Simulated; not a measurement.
# TiWC2 (R-3m): convergence with wavefunction cutoff

Aim: find how far wavefunction cutoff must go before the results for TiWC2 settle, at r2SCAN+U. This setting moves, with any that are tied to it; all else stays.

Program: an electronic-structure code. These are calculated values, not measurements. Logs are shortened: lines on timing, memory, paths and dates and some standing lists are left out, and cuts for length are marked.

**1. Starting point**

The structure is trigonal, space group R-3m (No. 166). Conventional cell: a = 3.069 Å, b = 3.069 Å, c = 15.167 Å, α = 90.00°, β = 90.00°, γ = 120.00°. W (site symmetry -3m) has 6 C at 2.18 Å as nearest neighbours. Ti (site symmetry -3m) has 6 C at 2.17 Å as nearest neighbours. C (site symmetry 3m) is surrounded by 3 Ti at 2.17 Å and 3 W at 2.18 Å.

The cell comes from a database or a generator and needn't be the stable form of this composition.

**2. With wavefunction cutoff 200 eV**

Input file input.yaml:

```yaml
crystal:
  lattice:
    - [1.5344247749, 0.8859005568, 5.0555035516]
    - [-1.5344247749, 0.8859005568, 5.0555035516]
    - [0.0, -1.7718011137, 5.0555035516]
  atoms:
    - { symbol: W, position: [0.0, 0.0, 0.0] }
    - { symbol: Ti, position: [0.5, 0.5, 0.5] }
    - { symbol: C, position: [0.750628, 0.750628, 0.750628] }
    - { symbol: C, position: [0.249372, 0.249372, 0.249372] }
hamiltonian:
  xc: r2scan
  pseudopotentials: { kind: paw_fr }
  hubbard:
    sites: [{ species: Ti, l: d, u_eff: 6.2 }, { species: W, l: d, u_eff: 7.0 }]
magnetization:
  noncollinear: true
  spin_orbit: true
kpoints:
  mp_grid: { grid: [9, 9, 9] }
scf:
  occupations: { method: gaussian, width: 0.05 }
output:
  forces: true
  stress: true
  eigenvalues: true
basis:
  ecutwfc: "200 eV"
```

Potentials or basis: built-in PAW.

Started as:

```
> dft run input.yaml --threads 2 --pin off --max-ram 5632MiB --backend cpu --events-out ev --progress --plain --runs-dir out
```

Wall time 29 s (2 threads of Arm Neoverse V2, shared host); peak memory 0.65 GiB.

What came out:

```yaml
Free_energy: -13356.3911 eV
Pressure: -0.2 GPa
Largest_force: 0.590 eV/Å
Band_gap_on_the_k_mesh: none (metal or under the smearing width)
```

**3. With wavefunction cutoff 250 eV**

input.yaml, as its differences from that of step 2:

```diff
@@ -27,2 +27,2 @@
 basis:
-  ecutwfc: "200 eV"
+  ecutwfc: "250 eV"
```

Potentials or basis: built-in PAW.

Started as:

```
> dft run input.yaml --threads 2 --pin off --max-ram 5632MiB --backend cpu --events-out ev --progress --plain --runs-dir out
```

It took 38 s on 2 threads of Arm Neoverse V2, shared host; peak memory 0.71 GiB.

What came out:

```yaml
Free_energy: -13365.0195 eV
Pressure: 0.6 GPa
Largest_force: 0.212 eV/Å
Band_gap_on_the_k_mesh: none (metal or under the smearing width)
```

**4. With wavefunction cutoff 300 eV**

input.yaml, as its differences from that of step 3:

```diff
@@ -27,2 +27,2 @@
 basis:
-  ecutwfc: "250 eV"
+  ecutwfc: "300 eV"
```

Started as:

```
> dft run input.yaml --threads 2 --pin off --max-ram 5632MiB --backend cpu --events-out ev --progress --plain --runs-dir out
```

Wall time 68 s (2 threads of Arm Neoverse V2, shared host); peak memory 0.8 GiB.

Results:

* Free energy: -13367.0664 eV
* Pressure: 5.9 GPa
* Largest force: 0.196 eV/Å
* Band gap on the k mesh: none (metal or under the smearing width)

**5. With wavefunction cutoff 350 eV**

input.yaml, as its differences from that of step 4:

```diff
@@ -27,2 +27,2 @@
 basis:
-  ecutwfc: "300 eV"
+  ecutwfc: "350 eV"
```

Started as:

```
> dft run input.yaml --threads 2 --pin off --max-ram 5632MiB --backend cpu --events-out ev --progress --plain --runs-dir out
```

Run time: 76 s. Hardware: 2 threads of Arm Neoverse V2, shared host; peak memory 0.87 GiB.

Results:

```yaml
Free_energy: -13367.4284 eV
Pressure: 4.9 GPa
Largest_force: 0.230 eV/Å
Band_gap_on_the_k_mesh: none (metal or under the smearing width)
```

**6. With wavefunction cutoff 400 eV**

input.yaml, as its differences from that of step 5:

```diff
@@ -27,2 +27,2 @@
 basis:
-  ecutwfc: "350 eV"
+  ecutwfc: "400 eV"
```

Potentials or basis: built-in PAW.

Started as:

```
> dft run input.yaml --threads 2 --pin off --max-ram 5632MiB --backend cpu --events-out ev --progress --plain --runs-dir out
```

Wall time 88 s (2 threads of Arm Neoverse V2, shared host); peak memory 0.97 GiB.

The run converged. Its results:

```yaml
Free_energy: -13367.4789 eV
Pressure: 4.8 GPa
Largest_force: 0.235 eV/Å
Band_gap_on_the_k_mesh: none (metal or under the smearing width)
```

**7. With wavefunction cutoff 450 eV**

input.yaml, as its differences from that of step 6:

```diff
@@ -27,2 +27,2 @@
 basis:
-  ecutwfc: "400 eV"
+  ecutwfc: "450 eV"
```

Started as:

```
> dft run input.yaml --threads 2 --pin off --max-ram 5632MiB --backend cpu --events-out ev --progress --plain --runs-dir out
```

Wall time 95 s (2 threads of Arm Neoverse V2, shared host); peak memory 1.1 GiB.

The run converged. Its results:

```yaml
Free_energy: -13367.4904 eV
Pressure: 4.8 GPa
Largest_force: 0.234 eV/Å
Band_gap_on_the_k_mesh: none (metal or under the smearing width)
```

**8. With wavefunction cutoff 500 eV**

input.yaml, as its differences from that of step 7:

```diff
@@ -27,2 +27,2 @@
 basis:
-  ecutwfc: "450 eV"
+  ecutwfc: "500 eV"
```

Started as:

```
> dft run input.yaml --threads 2 --pin off --max-ram 5632MiB --backend cpu --events-out ev --progress --plain --runs-dir out
```

It took 1.9 min on 2 threads of Arm Neoverse V2, shared host; peak memory 1.1 GiB.

The run converged. Its results:

```
Free energy            : -13367.4947 eV
Pressure               : 4.8 GPa
Largest force          : 0.234 eV/Å
Band gap on the k mesh : none (metal or under the smearing width)
```

**9. With wavefunction cutoff 600 eV**

input.yaml, as its differences from that of step 8:

```diff
@@ -27,2 +27,2 @@
 basis:
-  ecutwfc: "500 eV"
+  ecutwfc: "600 eV"
```

Potentials or basis: built-in PAW.

Started as:

```
> dft run input.yaml --threads 2 --pin off --max-ram 5632MiB --backend cpu --events-out ev --progress --plain --runs-dir out
```

It took 2.7 min on 2 threads of Arm Neoverse V2, shared host; peak memory 1.3 GiB.

It converged, with:

```yaml
Free_energy: -13367.5003 eV
Pressure: 4.8 GPa
Largest_force: 0.234 eV/Å
Band_gap_on_the_k_mesh: none (metal or under the smearing width)
```

**10. With wavefunction cutoff 800 eV**

input.yaml, as its differences from that of step 9:

```diff
@@ -27,2 +27,2 @@
 basis:
-  ecutwfc: "600 eV"
+  ecutwfc: "800 eV"
```

Potentials or basis: built-in PAW.

Started as:

```
> dft run input.yaml --threads 2 --pin off --max-ram 5632MiB --backend cpu --events-out ev --progress --plain --runs-dir out
```

The log of the run:

```text
Warning: RAYON_NUM_THREADS=2 ignored (pool sized by the plan → 2); use --threads N
basis.fft_grid_basis auto: the FFT boxes are laid along the combinations [[1, 0, -1], [0, 1, -1], [0, 0, 1]] of the cell's own vectors, 3.069, 3.069 and 5.357 Å long. The dense box has 30×30×50 points. Along the cell's own vectors, as sized, it would have 50×50×50, 2.78 times as many. Of the 12 symmetry operations that the crystal satisfies within crystal.symmetry.tolerance (time reversal apart; of a slab, those that keep its plane) the dense box along the cell's own vectors carries 12, and the one as laid loses 8 of those. basis.fft_grid_basis: typed keeps the cell's own vectors: state it where this run's energies or levels are differenced outside the engine with another run's, or held beside a run that keeps those vectors.
W: projections on atomic orbitals take those of the free atom [Kr 4d10 4f14] 5s2 5p6 5d4 6s2, of charge +0.00 (hamiltonian.pseudopotentials.projection_atoms); the dataset's partial waves leave at most 1.4e-6 of an orbital's norm unspanned inside its sphere
Ti: projections on atomic orbitals take those of the free atom [Ne] 3s2 3p6 3d2 4s2, of charge +0.00 (hamiltonian.pseudopotentials.projection_atoms); the dataset's partial waves leave at most 2.6e-10 of an orbital's norm unspanned inside its sphere
C: projections on atomic orbitals take those of the free atom [He] 2s2 2p2, of charge +0.00 (hamiltonian.pseudopotentials.projection_atoms); the dataset's partial waves leave at most 1.6e-13 of an orbital's norm unspanned inside its sphere
Engine: dft, aarch64-unknown-linux-gnu
Pseudopotentials: kind: paw_fr
Pseudopotential: W, paw_fr, valence charge 14, recommended cutoff 500 eV (meta_gga), W.paw#standard-fr
Pseudopotential: Ti, paw_fr, valence charge 12, recommended cutoff 500 eV (meta_gga), Ti.paw#standard-fr
Pseudopotential: C, paw_fr, valence charge 4, recommended cutoff 500 eV (meta_gga), C.paw#standard-fr
Functional definition: r2SCAN
  parameter k0 = 0.174
  parameter k1 = 0.065
  parameter a1 = 4.9479
  exchange = r2scan_x(k0 = k0, k1 = k1, a1 = a1)
  correlation = r2scan_c
non-collinear run that drives no moment, with spin-orbit: no starting moment large enough to seed its density (crystal.atoms[].spin), no starting occupations that ask for one, no magnetisation constraint and no magnetic field, so the semilocal B_xc is pinned to zero
Crystal: 4 atoms, lattice volume = 41.233 Å³
Basis set: ecut = 800 eV, 2123 PW (Γ), FFT grids on a1−a3, a2−a3, a3, exchange–correlation on 120×120×200 points (64 copies of the dense FFT grid, shifted against one another)
Bands: 42, of which v1, the nominal top of the filled ones, is band 34 counted from 1 (33 counted from 0)
Symmetry: 12 space group operations + 12 with time reversal
Magnetic group: BNS 166.98 (UNI 1328), of the structure as read, at distance tolerance 3.5e-5 Å
k-points: 85 of 729
Projection manifold: j_resolved (fully-relativistic pseudo-atomic orbitals)
Non-local potential: W, projectors of the file, l = 0: 3, l = 1: 4, l = 2: 4, l = 3: 2
Non-local potential: Ti, projectors of the file, l = 0: 3, l = 1: 4, l = 2: 6, l = 3: 2
Non-local potential: C, projectors of the file, l = 0: 2, l = 1: 4, l = 2: 2
[... 46 lines left out ...]
Internal energy: -13367.504358 eV  (E = F + TS)
E sigma→0 (E₀):  -13367.505469 eV
Entropy (-TS):   -0.002221 eV (-0.555 meV/atom)
Fermi energy:    19.126566 eV
--- Per-component energies (eV) ---
  E_band       = -208.478949
  E_kinetic    = 906.267928
  E_local      = -1431.271798  (includes V_loc(G=0)·N_el)
  E_nonlocal   = 51.057391
  E_hartree    = 540.635911
  E_xc         = -440.385233
  E_vxc        = -528.085930  (∫ρ·V_xc dr)
  E_hubbard    = 13.867628  (on-site DFT+U / exact-exchange correction)
  E_vhub       = 3.781329  (the Hubbard potential's part of the band-sum identity)
  E_paw        = -9819.531766  (= ΣΔE_a)
  E_vpaw       = -320.632019  (= ΣTr[D̂ρ^β])
  E_aug_tail   = -0.000006  (compensation charges beyond the density's cutoff)
  E_vtau       = 29.130124  (kinetic-family band-sum trace: ∫τ·v_τ [+ j·A + Jᵃ·Aᵃ] dr)
  E_ewald      = -3187.231538
  E_core_change = -0.912875  (= ΣΔE_core)
  E_smearing   = -0.002221  (= −TS)
  E_closure    = 0.000000  (closes the sum)
  Σ components = -13367.506579   (vs F -13367.506579, Δ=0.00e0)
--- Hubbard shell moments (per corrected site; Tr N, ν in electrons; μ in μ_B) ---
  shell 0: Tr N=4.6416  μ_S=(+0.0000, +0.0000, -0.0000)  μ_L=(-0.0000, -0.0000, -0.0000)  μ=(-0.0000, -0.0000, -0.0000)  ν=0.1497 along (+0.000, -0.000, +1.000)
  shell 1: Tr N=2.4866  μ_S=(-0.0000, +0.0000, +0.0000)  μ_L=(-0.0000, +0.0000, +0.0000)  μ=(-0.0000, +0.0000, +0.0000)  ν=0.0187 along (+0.000, -0.000, +1.000)
--- Forces (eV/Å), atoms counted from 1 ---
  atom   1  W     -0.00000000     0.00000000     0.00000000
  atom   2  Ti     0.00000000     0.00000000     0.00000000
  atom   3  C     -0.00000000    -0.00000000     0.23339895
  atom   4  C      0.00000000     0.00000000    -0.23339895
  max |Σ_I F_I| component: 3.47e-18 eV/Å
--- Stress (GPa, compression-positive) ---
        3.694312       0.000000       0.000000
        0.000000       3.694312      -0.000000
        0.000000      -0.000000       6.834075
  P = ⅓ Tr σ = 4.7409 GPa (47.409 kbar)
--- Band table (eV; the first three rows and the last of 85) ---
  k-point 0: bands = ["-57.7160", "-57.7160", "-42.5308", "-42.5308", "-28.4148", "-28.4148", "-18.8262", "-18.8262", "-18.5878", "-18.5878", "-18.0276", "-18.0276", "-17.4158", "-17.4158", "-17.2562", "-17.2562", "3.4895", "3.4895", "7.6944", "7.6944", "10.5477", "10.5477", "13.5239", "13.5239", "13.8762", "13.8762", "17.2054", "17.2054", "17.8359", "17.8359", "18.7934", "18.7934", "18.8120", "18.8120", "18.9564", "18.9564", "19.0127", "19.0127", "19.2056", "19.2056", "19.2298", "19.2298", "21.4234", "21.4234", "21.4267", "21.4267", "22.5497", "22.5497", "25.5025", "25.5025"]
  k-point 1: bands = ["-57.7131", "-57.7131", "-42.5266", "-42.5266", "-28.4264", "-28.4264", "-18.8261", "-18.8261", "-18.6344", "-18.6344", "-18.0397", "-18.0397", "-17.4300", "-17.4300", "-17.2810", "-17.2810", "3.7938", "3.7938", "7.5271", "7.5271", "10.8945", "10.8945", "13.5804", "13.5804", "13.9845", "13.9845", "16.4196", "16.4196", "16.7945", "16.7945", "17.2794", "17.2794", "18.2778", "18.2778", "18.9325", "18.9325", "19.8021", "19.8021", "20.3505", "20.3505", "21.2541", "21.2541", "21.3499", "21.3499", "21.4959", "21.4960", "22.3768", "22.3768", "25.8230", "25.8230"]
  k-point 2: bands = ["-57.7051", "-57.7051", "-42.5146", "-42.5146", "-28.4565", "-28.4565", "-18.8569", "-18.8569", "-18.7196", "-18.7196", "-18.0739", "-18.0739", "-17.4725", "-17.4725", "-17.3329", "-17.3329", "4.6204", "4.6204", "7.2109", "7.2109", "11.6688", "11.6688", "13.5785", "13.5785", "14.2374", "14.2374", "14.4089", "14.4089", "15.9238", "15.9238", "16.2958", "16.2958", "18.1328", "18.1328", "19.4331", "19.4331", "20.6461", "20.6461", "20.9897", "20.9897", "21.3245", "21.3245", "21.9549", "21.9549", "22.2083", "22.2083", "23.1724", "23.1724", "25.2080", "25.2080"]
  k-point 84: bands = ["-57.7153", "-57.7153", "-42.5276", "-42.5276", "-28.4256", "-28.4256", "-18.7780", "-18.7780", "-18.6353", "-18.6353", "-18.0733", "-18.0733", "-17.4534", "-17.4534", "-17.2810", "-17.2810", "4.7888", "4.7888", "5.7301", "5.7301", "13.3036", "13.3036", "13.5295", "13.5295", "14.4946", "14.4946", "15.2020", "15.2020", "15.5012", "15.5012", "15.9235", "15.9235", "17.9683", "17.9683", "18.8008", "18.8008", "20.4643", "20.4643", "20.6649", "20.6649", "21.3452", "21.3452", "21.4482", "21.4482", "22.5687", "22.5687", "22.8411", "22.8411", "25.1042", "25.1042"]
Occupation matrices written to <dir>
```

Wall time 3.3 min (2 threads of Arm Neoverse V2, shared host); peak memory 1.8 GiB.

Results:

```
Free energy            : -13367.5066 eV
Pressure               : 4.7 GPa
Largest force          : 0.233 eV/Å
Band gap on the k mesh : none (metal or under the smearing width)
```

**11. Result**

| wavefunction cutoff | energy less the tightest run, at zero smearing (meV/atom) | pressure (GPa) | largest force (eV/Å) | SCF cycles | CPU time (s) | peak memory (GiB) |
| --- | --- | --- | --- | --- | --- | --- |
| 200 eV | 2778.88 | -0.25 | 0.590 | 15 | 57 | 0.65 |
| 250 eV | 621.76 | 0.63 | 0.212 | 17 | 76 | 0.71 |
| 300 eV | 110.04 | 5.92 | 0.196 | 21 | 140 | 0.8 |
| 350 eV | 19.54 | 4.90 | 0.230 | 21 | 150 | 0.87 |
| 400 eV | 6.91 | 4.78 | 0.235 | 21 | 180 | 0.97 |
| 450 eV | 4.04 | 4.77 | 0.234 | 21 | 190 | 1.1 |
| 500 eV | 2.96 | 4.76 | 0.234 | 21 | 230 | 1.1 |
| 600 eV | 1.57 | 4.75 | 0.234 | 21 | 320 | 1.3 |
| 800 eV | 0.00 | 4.74 | 0.233 | 21 | 400 | 1.8 |

Against the tightest run, the pressure stays within 0.1 GPa from 400 eV on; the largest force stays within 0.005 eV/Å from 350 eV on. Not settled before the last step: the energy (to 1 meV/atom). The tightest run that finished is the yardstick and may itself not be fully converged.

Caveats: U without spin polarisation on a metal has little footing; the PAW data sets come from PBE, with cores solved anew for the run's functional, which leaves a small shift of forces and pressure; the U is typed as a test and isn't derived for this compound.
